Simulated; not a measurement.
# SrEuMgWO6 (F-43m): melt, quench and glass, part 2 of 4

Aim: pack the atoms of SrEuMgWO6 (F-43m) at random at 1.22 times the crystal's volume, melt them at 3300 K, quench, and relax to a glass.

DFT PBEsol, scalar-relativistic, plane waves, PAW.

## (7) Frames from the trajectory

Extended XYZ, with forces in eV/Å:

```xyz
10
Lattice="5.296 0.000 0.000 0.000 5.296 0.000 0.000 0.000 5.296" Properties=species:S:1:pos:R:3:forces:R:3 pbc="T T T" time_fs=60.0 T=2204 dE=5.3065
Eu    1.956    4.527    3.891    1.687    1.024    3.882
Mg    4.757    0.830   -0.021    0.198   -1.434    1.997
O     3.623    2.338   -0.198   -0.026   -1.269   -2.163
O     0.902    3.611    2.565   -2.120   -1.115   -2.822
O     3.457    3.735    2.658    2.233   -1.341   -0.160
O     5.102    1.022    2.228   -0.779    2.764    2.520
O    -0.408    4.232    0.206    1.102    1.277   -3.404
O     1.011    2.218    4.516    0.032   -2.090    0.770
Sr    1.914    1.637    1.412    1.349    1.779   -0.123
W     4.827    2.791    3.522   -3.676    0.405   -0.498
10
Lattice="5.296 0.000 0.000 0.000 5.296 0.000 0.000 0.000 5.296" Properties=species:S:1:pos:R:3:forces:R:3 pbc="T T T" time_fs=120.0 T=3957 dE=2.2561
Eu    2.040    4.605    3.987   -1.393    0.196    0.504
Mg    4.937    0.667    0.375    0.965    0.953    0.656
O     3.725    1.279   -0.801   -2.930    3.396   -2.004
O     0.771    3.650    2.437   -1.352    0.001    0.679
O     3.226    3.379    2.536    0.073    3.261   -0.598
O     4.877    1.334    2.122   -0.465    0.809    1.081
O    -0.573    4.433   -0.465   -0.483   -5.059   -2.522
O     0.821    2.119    4.676    0.717   -0.022    0.405
Sr    2.059    1.934    1.542   -1.357   -0.830   -1.738
W     4.576    2.728    3.416    6.226   -2.704    3.538
10
Lattice="5.296 0.000 0.000 0.000 5.296 0.000 0.000 0.000 5.296" Properties=species:S:1:pos:R:3:forces:R:3 pbc="T T T" time_fs=180.0 T=3803 dE=1.3161
Eu    2.005    4.681    4.350    1.087   -0.486   -1.753
Mg    4.765    0.605    0.012   -0.508   -1.141    1.139
O     3.298    1.458   -0.813    0.762    0.211   -0.890
O     0.760    3.883    2.621   -1.650   -1.397    0.981
O     3.347    3.739    2.513    1.275   -1.786    1.267
O     4.822    1.244    1.788   -0.500    2.104    1.445
O    -0.711    3.723   -0.398    0.859    1.327    0.622
O     0.802    1.385    4.062   -1.360    0.449    0.038
Sr    1.873    2.208    1.569    0.937   -0.698   -0.278
W     4.691    2.648    3.414   -0.903    1.417   -2.572
10
Lattice="5.296 0.000 0.000 0.000 5.296 0.000 0.000 0.000 5.296" Properties=species:S:1:pos:R:3:forces:R:3 pbc="T T T" time_fs=240.0 T=3527 dE=2.3319
Eu    2.140    4.714    4.552   -1.823    1.333   -0.366
Mg    4.445    0.641    0.506    1.213   -1.082   -0.616
O     2.916    1.438   -0.216    0.719   -1.826   -1.214
O     0.486    3.829    2.080   -0.971    0.205    3.640
O     3.151    3.623    3.119   -0.421   -1.691   -4.106
O     4.778    1.361    2.172   -1.610    1.629    0.813
O    -1.029    3.925   -0.270    2.439    0.071    0.986
O     0.336    1.433    4.398    0.617    1.722    0.326
Sr    1.926    2.233    1.452    0.030   -0.164    1.748
W     4.795    2.848    3.439   -0.192   -0.196   -1.212
10
Lattice="5.296 0.000 0.000 0.000 5.296 0.000 0.000 0.000 5.296" Properties=species:S:1:pos:R:3:forces:R:3 pbc="T T T" time_fs=300.0 T=2271 dE=3.5777
Eu    1.948    4.674    4.377   -2.555    1.140    0.383
Mg    4.807    0.068    0.896   -2.643    2.098    0.747
O     3.043    0.667   -0.020    1.879    2.209    2.885
O     0.312    4.053    2.033   -0.356   -0.624    4.315
O     3.097    3.703    3.065    2.049    1.401   -0.946
O     4.092    1.449    2.590    2.702    1.390    1.225
O    -0.651    3.817   -0.064   -2.478   -0.327   -2.739
O     0.965    2.495    4.632   -0.439   -2.083   -2.527
Sr    1.998    2.433    1.752    0.836   -3.218   -2.755
W     4.751    3.045    3.513    1.006   -1.987   -0.589
10
Lattice="5.296 0.000 0.000 0.000 5.296 0.000 0.000 0.000 5.296" Properties=species:S:1:pos:R:3:forces:R:3 pbc="T T T" time_fs=360.0 T=1867 dE=3.7298
Eu    1.947    4.945    4.428   -2.452   -0.844   -3.125
Mg    4.643    0.104    1.552   -2.404    0.530   -1.482
O     3.173    0.803   -0.024    1.623    2.876    0.992
O     0.618    4.380    2.329    1.815   -1.741    1.467
O     3.578    4.396    2.948   -3.097    0.944   -2.742
O     4.087    1.859    2.027    2.315    0.967    3.676
O    -1.070    4.183   -0.209    1.975   -3.327    2.302
O     0.701    2.042    4.213   -0.646    0.755   -0.309
Sr    2.144    2.276    1.306   -2.416    2.036    0.276
W     4.491    3.086    3.679    3.289   -2.197   -1.055
10
Lattice="5.296 0.000 0.000 0.000 5.296 0.000 0.000 0.000 5.296" Properties=species:S:1:pos:R:3:forces:R:3 pbc="T T T" time_fs=420.0 T=2599 dE=1.7848
Eu    1.887    4.774    4.625   -0.464    2.956   -0.526
Mg    4.620    0.104    1.491   -1.858    0.392   -0.447
O     3.563    1.068    0.230   -2.153   -0.633   -0.419
O     0.560    4.242    2.379   -1.539   -0.764    1.384
O     3.134    4.242    3.078   -0.019    0.594   -1.557
O     3.818    1.639    2.680    0.856    2.040    0.377
O    -0.506    3.914   -0.059   -0.706   -0.337   -0.595
O     0.735    2.141    3.943    0.981   -0.796    0.263
Sr    1.765    2.346    1.153    0.773   -0.335    1.215
W     4.496    3.143    3.512    4.128   -3.117    0.304
10
Lattice="5.296 0.000 0.000 0.000 5.296 0.000 0.000 0.000 5.296" Properties=species:S:1:pos:R:3:forces:R:3 pbc="T T T" time_fs=480.0 T=4591 dE=1.8893
Eu    1.970    4.606    4.529    1.244    1.115   -1.668
Mg    4.374    0.405    1.031   -0.399   -1.467    0.796
O     2.971    1.113    0.110   -1.635   -0.714   -1.084
O     0.597    4.320    2.699   -2.125   -1.685    0.977
O     3.208    3.952    2.580   -0.718    0.881    2.495
O     4.039    1.766    2.412    2.632   -1.281    0.924
O    -1.161    3.783   -0.044   -0.078    1.451   -0.898
O     0.312    2.067    4.756    1.051   -1.854   -1.361
Sr    1.527    2.216    1.345    1.819    0.573    2.202
W     4.614    3.074    3.581   -1.791    2.982   -2.382
```

## (8) The quench, with velocities drawn anew

File input.yaml:

```yaml
crystal:
  lattice:
    - [5.2958520749, 0.0, 0.0]
    - [0.0, 5.2958520749, 0.0]
    - [0.0, 0.0, 5.2958520749]
  atoms:
    - { symbol: Eu, position: [0.372027538, 0.8698086187, 0.8551961716], spin: 7.35 }
    - { symbol: Mg, position: [0.8259641163, 0.0764723505, 0.194596712] }
    - { symbol: O, position: [0.5609549595, 0.2100798675, 0.0207048859] }
    - { symbol: O, position: [0.112746799, 0.8157831186, 0.5096553149] }
    - { symbol: O, position: [0.6056826632, 0.7461960947, 0.4871880778] }
    - { symbol: O, position: [0.7626121262, 0.3334316386, 0.455462408] }
    - { symbol: O, position: [0.7808117243, 0.714343793, 0.991775878] }
    - { symbol: O, position: [0.0588640108, 0.3903818536, 0.8980515478] }
    - { symbol: Sr, position: [0.2884163719, 0.4184615628, 0.2539645783] }
    - { symbol: W, position: [0.8711795828, 0.5805347755, 0.6762394777] }
basis:
  ecutwfc: 420
kpoints:
  mp_grid: { grid: [1, 1, 1] }
hamiltonian:
  xc: pbesol
scf:
  occupations: { method: gaussian, width: 0.1 }
  lower_state_search: "off"
  convergence: { dr2_threshold: 1.0e-06 }
output:
  forces: true
  stress: true
  eigenvalues: true
  populations: true
magnetization:
  spin_polarized: true
md:
  timestep: 2.0
  n_steps: 240
  ensemble: nvt_langevin
  friction: 0.04
  temperature: 3300
  initial_velocities: maxwell_boltzmann
  seed: 85027
  temperature_schedule: [{ n_steps: 240, end_temperature: 300 }]
```

Run with:

```bash
> dft run input.yaml --threads 8 --pin off --max-ram 14336MiB --backend cpu --events-out ev --progress --plain --runs-dir out
```

What it wrote, shortened:

```text
Warning: md: disabling space-group detection — thermal motion breaks the input geometry's symmetry, so no spatial operation reduces the k-mesh or symmetrises the density; time reversal is kept, so that k and −k are solved as one point where they differ and the mesh holds both, and exact [...]
Warning: scf.convergence.dr2_threshold = 1e-6 eV is looser than this run's default, which is 1e-7 eV or tighter. The error in the forces grows as the threshold's square root, so leave the key out unless less accurate forces are enough
Warning: output.stress: scf.convergence.dr2_threshold = 1e-6 eV is looser than the 1e-9 eV advised for a printed stress (1e-10 eV for each atom of the cell: 10). What an SCF threshold leaves in a stress goes as its square root, and in the free energy as the threshold itself, and one [...]
Warning: RAYON_NUM_THREADS=8 ignored (pool sized by the plan → 8); use --threads N
[...]
md step     0: t =     0.00 fs  T =  2970.0 K (target 3300.0 K)  F+E_penalty+E_count = -27695.80107284 eV  E_kin = 3.839022 eV  P_inst = 3.6688 GPa  (21 SCF iters)
[...]
md step     7: t =    14.00 fs  T =  3690.4 K (target 3218.8 K)  F+E_penalty+E_count = -27695.19260716 eV  E_kin = 4.770155 eV  P_inst = 11.2787 GPa  (11 SCF iters)
[...]
md step    14: t =    28.00 fs  T =  2368.1 K (target 3131.2 K)  F+E_penalty+E_count = -27695.94397639 eV  E_kin = 3.060943 eV  P_inst = 5.2130 GPa  (11 SCF iters)
[...]
md step    21: t =    42.00 fs  T =  2124.5 K (target 3043.8 K)  F+E_penalty+E_count = -27696.66335638 eV  E_kin = 2.746122 eV  P_inst = 14.2278 GPa  (9 SCF iters)
[...]
md step    26: t =    52.00 fs  T =  2690.9 K (target 2981.2 K)  F+E_penalty+E_count = -27696.10784253 eV  E_kin = 3.478196 eV  P_inst = 9.7260 GPa  (11 SCF iters)
md step    27: t =    54.00 fs  T =  2548.9 K (target 2968.8 K)  F+E_penalty+E_count = -27696.16536959 eV  E_kin = 3.294719 eV  P_inst = 7.6202 GPa  (12 SCF iters)
```

## (9) More of the same log: quench, thermostat set-point from 3300 to 300 K

Output, continued, shortened:

```text
md step    28: t =    56.00 fs  T =  2109.4 K (target 2956.2 K)  F+E_penalty+E_count = -27696.26618283 eV  E_kin = 2.726662 eV  P_inst = 5.6630 GPa  (10 SCF iters)
[...]
md step    57: t =   114.00 fs  T =  2308.4 K (target 2593.8 K)  F+E_penalty+E_count = -27696.27614673 eV  E_kin = 2.983822 eV  P_inst = 8.6772 GPa  (11 SCF iters)
[...]
md step   115: t =   230.00 fs  T =  2047.6 K (target 1868.8 K)  F+E_penalty+E_count = -27697.25152245 eV  E_kin = 2.646785 eV  P_inst = 7.5923 GPa  (12 SCF iters)
[...]
md step   143: t =   286.00 fs  T =  1438.7 K (target 1518.8 K)  F+E_penalty+E_count = -27697.06650833 eV  E_kin = 1.859722 eV  P_inst = 0.3627 GPa  (13 SCF iters)
md step   144: t =   288.00 fs  T =  1234.9 K (target 1506.2 K)  F+E_penalty+E_count = -27697.03414419 eV  E_kin = 1.596179 eV  P_inst = -0.0878 GPa  (11 SCF iters)
```

## (10) The log goes on: quench, thermostat set-point from 3300 to 300 K

Output, continued, shortened:

```text
md step   145: t =   290.00 fs  T =  1675.0 K (target 1493.8 K)  F+E_penalty+E_count = -27697.05044513 eV  E_kin = 2.165163 eV  P_inst = 0.4511 GPa  (10 SCF iters)
[...]
md step   169: t =   338.00 fs  T =  1460.6 K (target 1193.8 K)  F+E_penalty+E_count = -27697.68375262 eV  E_kin = 1.887926 eV  P_inst = 5.2797 GPa  (12 SCF iters)
[...]
--- Löwdin populations: 10 sites ---
  site symbol       q [e]    m [muB]
     0     Eu     16.6099     6.7577
     1     Mg      8.3608     0.0434
     2      O      6.9591    -0.0319
     3      O      6.9035     0.0119
     4      O      6.8424    -0.0083
     5      O      6.7245     0.0131
     6      O      6.7820     0.0104
     7      O      6.7223    -0.0016
     8     Sr      8.2428     0.0671
     9      W     12.2086     0.0577
  spilling = 0.007403 (of n_electrons = 87.000000)
```

Run time: 2.5 min. Hardware: 8 threads of Arm Neoverse V2, shared host; peak memory 0.43 GiB.

## (11) The trajectory

The trajectory, every 10 steps (energies from step 0); msd is the mean square displacement from the start, the centre of mass held:

| time (fs) | T (K) | potential energy change (meV/atom) | pressure (GPa) | msd Mg (Å²) | msd O (Å²) | msd Eu (Å²) | msd Sr (Å²) |
| --- | --- | --- | --- | --- | --- | --- | --- |
| 0.0 | 2970 | 0.0 | 3.7 | 0.000 | 0.000 | 0.000 | 0.000 |
| 20.0 | 2097 | 49.3 | 5.4 | 0.124 | 0.102 | 0.010 | 0.038 |
| 40.0 | 1653 | -76.4 | 12.8 | 0.223 | 0.143 | 0.010 | 0.038 |
| 60.0 | 2040 | -75.6 | 4.4 | 0.448 | 0.126 | 0.006 | 0.055 |
| 80.0 | 3546 | 32.9 | 14.9 | 0.653 | 0.079 | 0.003 | 0.097 |
| 100.0 | 3202 | -26.3 | 6.9 | 0.455 | 0.188 | 0.035 | 0.100 |
| 120.0 | 2108 | -31.1 | 11.0 | 0.233 | 0.369 | 0.056 | 0.100 |
| 140.0 | 3576 | -83.9 | 8.5 | 0.119 | 0.386 | 0.067 | 0.171 |
| 160.0 | 1669 | -30.4 | 6.9 | 0.123 | 0.484 | 0.137 | 0.292 |
| 180.0 | 1276 | -93.3 | 7.2 | 0.179 | 0.465 | 0.159 | 0.317 |
| 200.0 | 1725 | -127.7 | 5.1 | 0.291 | 0.413 | 0.204 | 0.254 |
| 220.0 | 1955 | -87.1 | 10.4 | 0.347 | 0.377 | 0.245 | 0.232 |
| 240.0 | 1859 | -179.8 | 3.5 | 0.729 | 0.363 | 0.256 | 0.193 |
| 260.0 | 2045 | -142.7 | 10.4 | 0.723 | 0.408 | 0.245 | 0.125 |
| 280.0 | 1646 | -155.7 | 2.9 | 0.619 | 0.423 | 0.279 | 0.037 |
| 300.0 | 1720 | -132.1 | 8.1 | 0.572 | 0.417 | 0.282 | 0.023 |
| 320.0 | 1114 | -140.7 | 2.9 | 0.558 | 0.453 | 0.345 | 0.062 |
| 340.0 | 1196 | -198.3 | 5.4 | 0.821 | 0.277 | 0.337 | 0.119 |
| 360.0 | 926 | -222.9 | 1.8 | 0.868 | 0.251 | 0.344 | 0.215 |
| 380.0 | 803 | -253.0 | 10.8 | 0.920 | 0.277 | 0.341 | 0.239 |
| 400.0 | 1051 | -257.6 | 1.9 | 1.196 | 0.310 | 0.358 | 0.221 |
| 420.0 | 943 | -329.0 | 7.9 | 1.149 | 0.409 | 0.395 | 0.202 |
| 440.0 | 721 | -345.5 | 0.5 | 0.832 | 0.438 | 0.404 | 0.189 |
| 460.0 | 566 | -351.5 | 2.3 | 0.613 | 0.530 | 0.455 | 0.198 |
| 480.0 | 445 | -346.6 | 3.2 | 0.863 | 0.565 | 0.537 | 0.212 |

time (fs), T (K) and a bar:
```
      0.0       2970 ##############################
     20.0       2097 ####################
     42.0       2124 ####################
     62.0       1383 ###########
     84.0       2632 ##########################
    104.0       2831 ############################
    126.0       2308 ######################
    146.0       2613 ##########################
    166.0       1317 ##########
    188.0       1399 ###########
    208.0       1308 ##########
    230.0       2048 ###################
    250.0       2153 ####################
    272.0       1825 ################
    292.0       1543 #############
    314.0       1869 #################
    334.0       1691 ###############
    354.0       1296 ##########
    376.0        786 ####
    396.0       1068 #######
    418.0        904 #####
    438.0        803 ####
    460.0        566 #
    480.0        445
```

Pair distribution over the second half of the run:

| r (Å) | g O–O |
| --- | --- |
| 0.68 | 0.00 |
| 0.84 | 0.00 |
| 1.00 | 0.00 |
| 1.16 | 0.00 |
| 1.32 | 0.00 |
| 1.48 | 0.00 |
| 1.64 | 0.00 |
| 1.80 | 0.00 |
| 1.96 | 0.00 |
| 2.12 | 0.02 |
| 2.28 | 0.36 |
| 2.44 | 1.27 |
| 2.60 | 1.73 |

## (12) Frames from the trajectory

Extended XYZ, with forces in eV/Å:

```xyz
10
Lattice="5.296 0.000 0.000 0.000 5.296 0.000 0.000 0.000 5.296" Properties=species:S:1:pos:R:3:forces:R:3 pbc="T T T" time_fs=60.0 T=2040 dE=-0.7555
Eu    2.145    4.653    4.622   -1.522    0.010   -0.811
Mg    4.169   -0.052    1.362    0.831    1.251   -0.505
O     2.974    0.990    0.280    0.142    0.255   -0.339
O     0.754    4.192    2.805   -2.182   -0.219   -1.310
O     3.152    4.539    2.786    2.462   -2.307   -0.289
O     4.438    1.735    2.215    0.494    2.064    2.026
O     4.421    3.959    5.190   -0.348   -0.548   -0.772
O     0.533    2.068    4.462   -0.527    0.360   -0.877
Sr    1.758    2.183    1.579    0.049    0.481    0.125
W     4.706    3.166    3.438    0.601   -1.348    2.752
10
Lattice="5.296 0.000 0.000 0.000 5.296 0.000 0.000 0.000 5.296" Properties=species:S:1:pos:R:3:forces:R:3 pbc="T T T" time_fs=120.0 T=2108 dE=-0.3114
Eu    1.989    4.580    4.549    1.198    6.086    1.916
Mg    4.208    0.102    1.580    0.314   -0.741    0.751
O     2.849    1.052    0.591    1.117   -2.604   -1.224
O     0.581    4.937    2.931   -1.324   -1.389   -1.277
O     3.329    4.042    3.067    0.461    0.550   -2.827
O     4.142    1.541    3.069   -0.133   -1.183   -0.309
O     4.082    3.540    5.559    0.251   -0.266   -0.795
O     1.072    2.853    4.490   -2.747   -4.262   -0.391
Sr    1.813    2.268    1.812   -0.687    0.918    0.993
W     4.598    3.025    3.845    1.551    2.891    3.163
10
Lattice="5.296 0.000 0.000 0.000 5.296 0.000 0.000 0.000 5.296" Properties=species:S:1:pos:R:3:forces:R:3 pbc="T T T" time_fs=180.0 T=1276 dE=-0.9329
Eu    1.732    4.831    4.639    2.555    0.572   -0.741
Mg    4.301   -0.020    1.341   -0.160   -1.319    1.689
O     2.681    0.795    0.929   -0.014   -2.207   -1.718
O     0.539    3.945    2.748   -2.016    2.955   -0.339
O     3.452    3.780    2.781   -1.843    2.025    0.027
O     4.382    1.218    3.355    0.362    1.301    0.017
O     3.989    3.406    5.561    0.009    0.843   -1.378
O     1.031    2.721    4.701   -1.200   -0.805    0.156
Sr    1.847    2.285    2.132    0.688   -0.531   -0.423
W     4.586    2.987    3.860    1.620   -2.834    2.711
10
Lattice="5.296 0.000 0.000 0.000 5.296 0.000 0.000 0.000 5.296" Properties=species:S:1:pos:R:3:forces:R:3 pbc="T T T" time_fs=240.0 T=1859 dE=-1.7981
Eu    1.911    4.836    4.417    0.219   -0.106   -0.026
Mg    4.210   -0.251    1.888   -0.274    0.024   -1.656
O     3.043    0.847    0.697    1.117   -1.376   -1.305
O     0.425    4.021    2.606   -1.092   -0.576    2.029
O     3.167    3.631    2.717    1.389   -0.012    3.065
O     4.726    1.313    3.058   -0.585   -0.340    0.840
O     3.699    3.839    5.294    1.700   -1.532   -0.665
O     0.825    2.711    4.995    0.009   -0.089   -0.013
Sr    1.910    2.065    1.911   -2.000    1.022   -0.066
W     4.626    2.892    3.978   -0.482    2.985   -2.204
10
Lattice="5.296 0.000 0.000 0.000 5.296 0.000 0.000 0.000 5.296" Properties=species:S:1:pos:R:3:forces:R:3 pbc="T T T" time_fs=300.0 T=1720 dE=-1.3211
Eu    2.038    4.891    4.384    0.287   -0.752   -0.383
Mg    4.344   -0.178    1.801   -0.233   -1.147   -0.152
O     3.456    0.878    0.492   -1.089   -0.928   -0.809
O     0.283    4.115    2.951    0.399   -0.170   -0.014
O     3.176    3.505    3.046    0.446   -0.242   -0.526
O     5.014    1.409    2.656   -0.508   -1.178    0.669
O     4.038    3.321    5.419   -2.415    2.013    4.460
O     1.001    2.724    4.731    1.892   -0.642    0.278
Sr    1.779    2.170    1.487    0.800    0.699    1.282
W     4.671    2.682    3.984    0.422    2.346   -4.805
10
Lattice="5.296 0.000 0.000 0.000 5.296 0.000 0.000 0.000 5.296" Properties=species:S:1:pos:R:3:forces:R:3 pbc="T T T" time_fs=360.0 T=926 dE=-2.2293
Eu    2.002    4.830    4.322    0.260    1.339    0.198
Mg    4.114   -0.568    1.570    1.164   -0.035    1.580
O     3.101    0.599    0.597   -0.942   -0.677   -0.464
O     0.443    3.818    2.868   -1.550   -0.921    0.764
O     3.183    3.605    2.962    1.788    0.309    0.589
O     4.267    1.062    2.995    1.015    2.307    1.722
O     3.879    3.216    5.437    0.110    1.035    1.563
O     1.018    1.894    4.850   -2.860    0.997   -2.535
Sr    1.966    2.351    1.606   -0.180   -1.642    0.265
W     4.685    2.643    3.991    1.196   -2.711   -3.683
10
Lattice="5.296 0.000 0.000 0.000 5.296 0.000 0.000 0.000 5.296" Properties=species:S:1:pos:R:3:forces:R:3 pbc="T T T" time_fs=420.0 T=943 dE=-3.2896
Eu    1.943    4.903    4.417   -0.370    1.078   -0.376
Mg    4.125   -0.671    1.810    0.801    1.029    0.274
O     2.838    0.414    0.891    0.110   -0.431    0.318
O     0.338    3.821    2.987    0.758    0.154   -0.993
O     3.350    3.667    3.328   -1.827    0.143   -1.246
O     4.353    1.136    3.152   -1.166   -1.820   -0.668
O     4.114    3.152    5.708    0.293   -0.505    1.408
O     1.064    1.978    4.511    0.193   -0.019    0.460
Sr    1.864    2.387    1.541    0.014   -0.344    0.799
W     4.657    2.593    4.069    1.194    0.714    0.023
10
Lattice="5.296 0.000 0.000 0.000 5.296 0.000 0.000 0.000 5.296" Properties=species:S:1:pos:R:3:forces:R:3 pbc="T T T" time_fs=480.0 T=445 dE=-3.4655
Eu    1.811    4.988    4.384    0.301    0.334    0.412
Mg    4.309   -0.488    1.929   -1.962    0.005   -0.699
O     2.691    0.169    1.034   -0.052    0.507   -0.394
O     0.214    3.744    2.920    1.566    0.183   -0.117
O     3.155    3.649    3.193    0.794   -0.936    0.741
O     4.252    0.960    3.395   -0.789   -1.025   -0.612
O     4.011    3.063    5.711    0.880   -0.416   -0.554
O     0.980    2.048    4.599    0.024   -0.011   -0.083
Sr    1.794    2.395    1.729    0.806   -0.539   -0.539
W     4.577    2.564    4.048   -1.568    1.897    1.845
```

## (13) Relaxing the quenched cell, volume free

File input.yaml:

```yaml
crystal:
  lattice:
    - [5.2958520749, 0.0, 0.0]
    - [0.0, 5.2958520749, 0.0]
    - [0.0, 0.0, 5.2958520749]
  atoms:
    - { symbol: Eu, position: [0.3419593534, 0.9417975755, 0.8278892176], spin: 7.35 }
    - { symbol: Mg, position: [0.813584138, 0.907903654, 0.364169483] }
    - { symbol: O, position: [0.5081467266, 0.0319678738, 0.1953319335] }
    - { symbol: O, position: [0.0404812006, 0.7070031136, 0.5514672245] }
    - { symbol: O, position: [0.5956893923, 0.6890497893, 0.6028712221] }
    - { symbol: O, position: [0.8029609704, 0.1812907564, 0.6410196267] }
    - { symbol: O, position: [0.7573658967, 0.5783482598, 0.0783582086] }
    - { symbol: O, position: [0.1850195207, 0.38663946, 0.8684025155] }
    - { symbol: Sr, position: [0.3388351399, 0.4522797442, 0.3264949611] }
    - { symbol: W, position: [0.8642804265, 0.4841415467, 0.7644378963] }
basis:
  ecutwfc: 420
kpoints:
  mp_grid: { grid: [1, 1, 1] }
hamiltonian:
  xc: pbesol
scf:
  occupations: { method: gaussian, width: 0.05 }
  lower_state_search: "off"
output:
  forces: true
  stress: true
  eigenvalues: true
  populations: true
  hubbard: { sites: [{ species: Eu, l: f }] }
magnetization:
  spin_polarized: true
relax:
  adjacent_minimum: "off"
  f_tol: 0.05
  max_steps: 45
  cell: { stress_tol: 0.3, fix: [shape] }
```

Run with:

```bash
> dft run input.yaml --threads 8 --pin off --max-ram 14336MiB --backend cpu --events-out ev --progress --plain --runs-dir out
```

What it wrote, shortened:

```text
Warning: RAYON_NUM_THREADS=8 ignored (pool sized by the plan → 8); use --threads N
Eu: projections on atomic orbitals take those of the free atom [Kr 4d10] 4f7 5s2 5p6 5d0 6s2, of charge +0.00 (hamiltonian.pseudopotentials.projection_atoms); the dataset's partial waves leave at most 1.0e-3 of an orbital's norm unspanned inside its sphere
[...]
[... 2 set-up lines as earlier in the session ...]
[...]
spin=Collinear: Kerker preconditioning applied to the charge; magnetization (m = ρ↑ − ρ↓) channel mixes plain (no charge-response kernel on spin).
[...]
spin-set hold released at iteration 8 (site moments contracting): the magnetisation degrees of freedom join the quasi-Newton model from the next iteration; the mixer history was flushed
[...]
SCF iter  31: F=—  HF=-27699.251763 eV  |F-HF|=—  |Δ(HF+E_count)|=   1.28e-5  Δρ=3.55e-4 (↑3.55e-4 ↓4.81e-5)  dr2=7.97e-5  dr2_m=4.53e-5  M=7.000 μB ∫|m|=7.181 μB  β_m=0.54  ethr=1.08e-7  ⟨swp⟩=1.5  Hψ=115  notcnv=0  defer=10
```

(Part 2 of 4 ends here.)
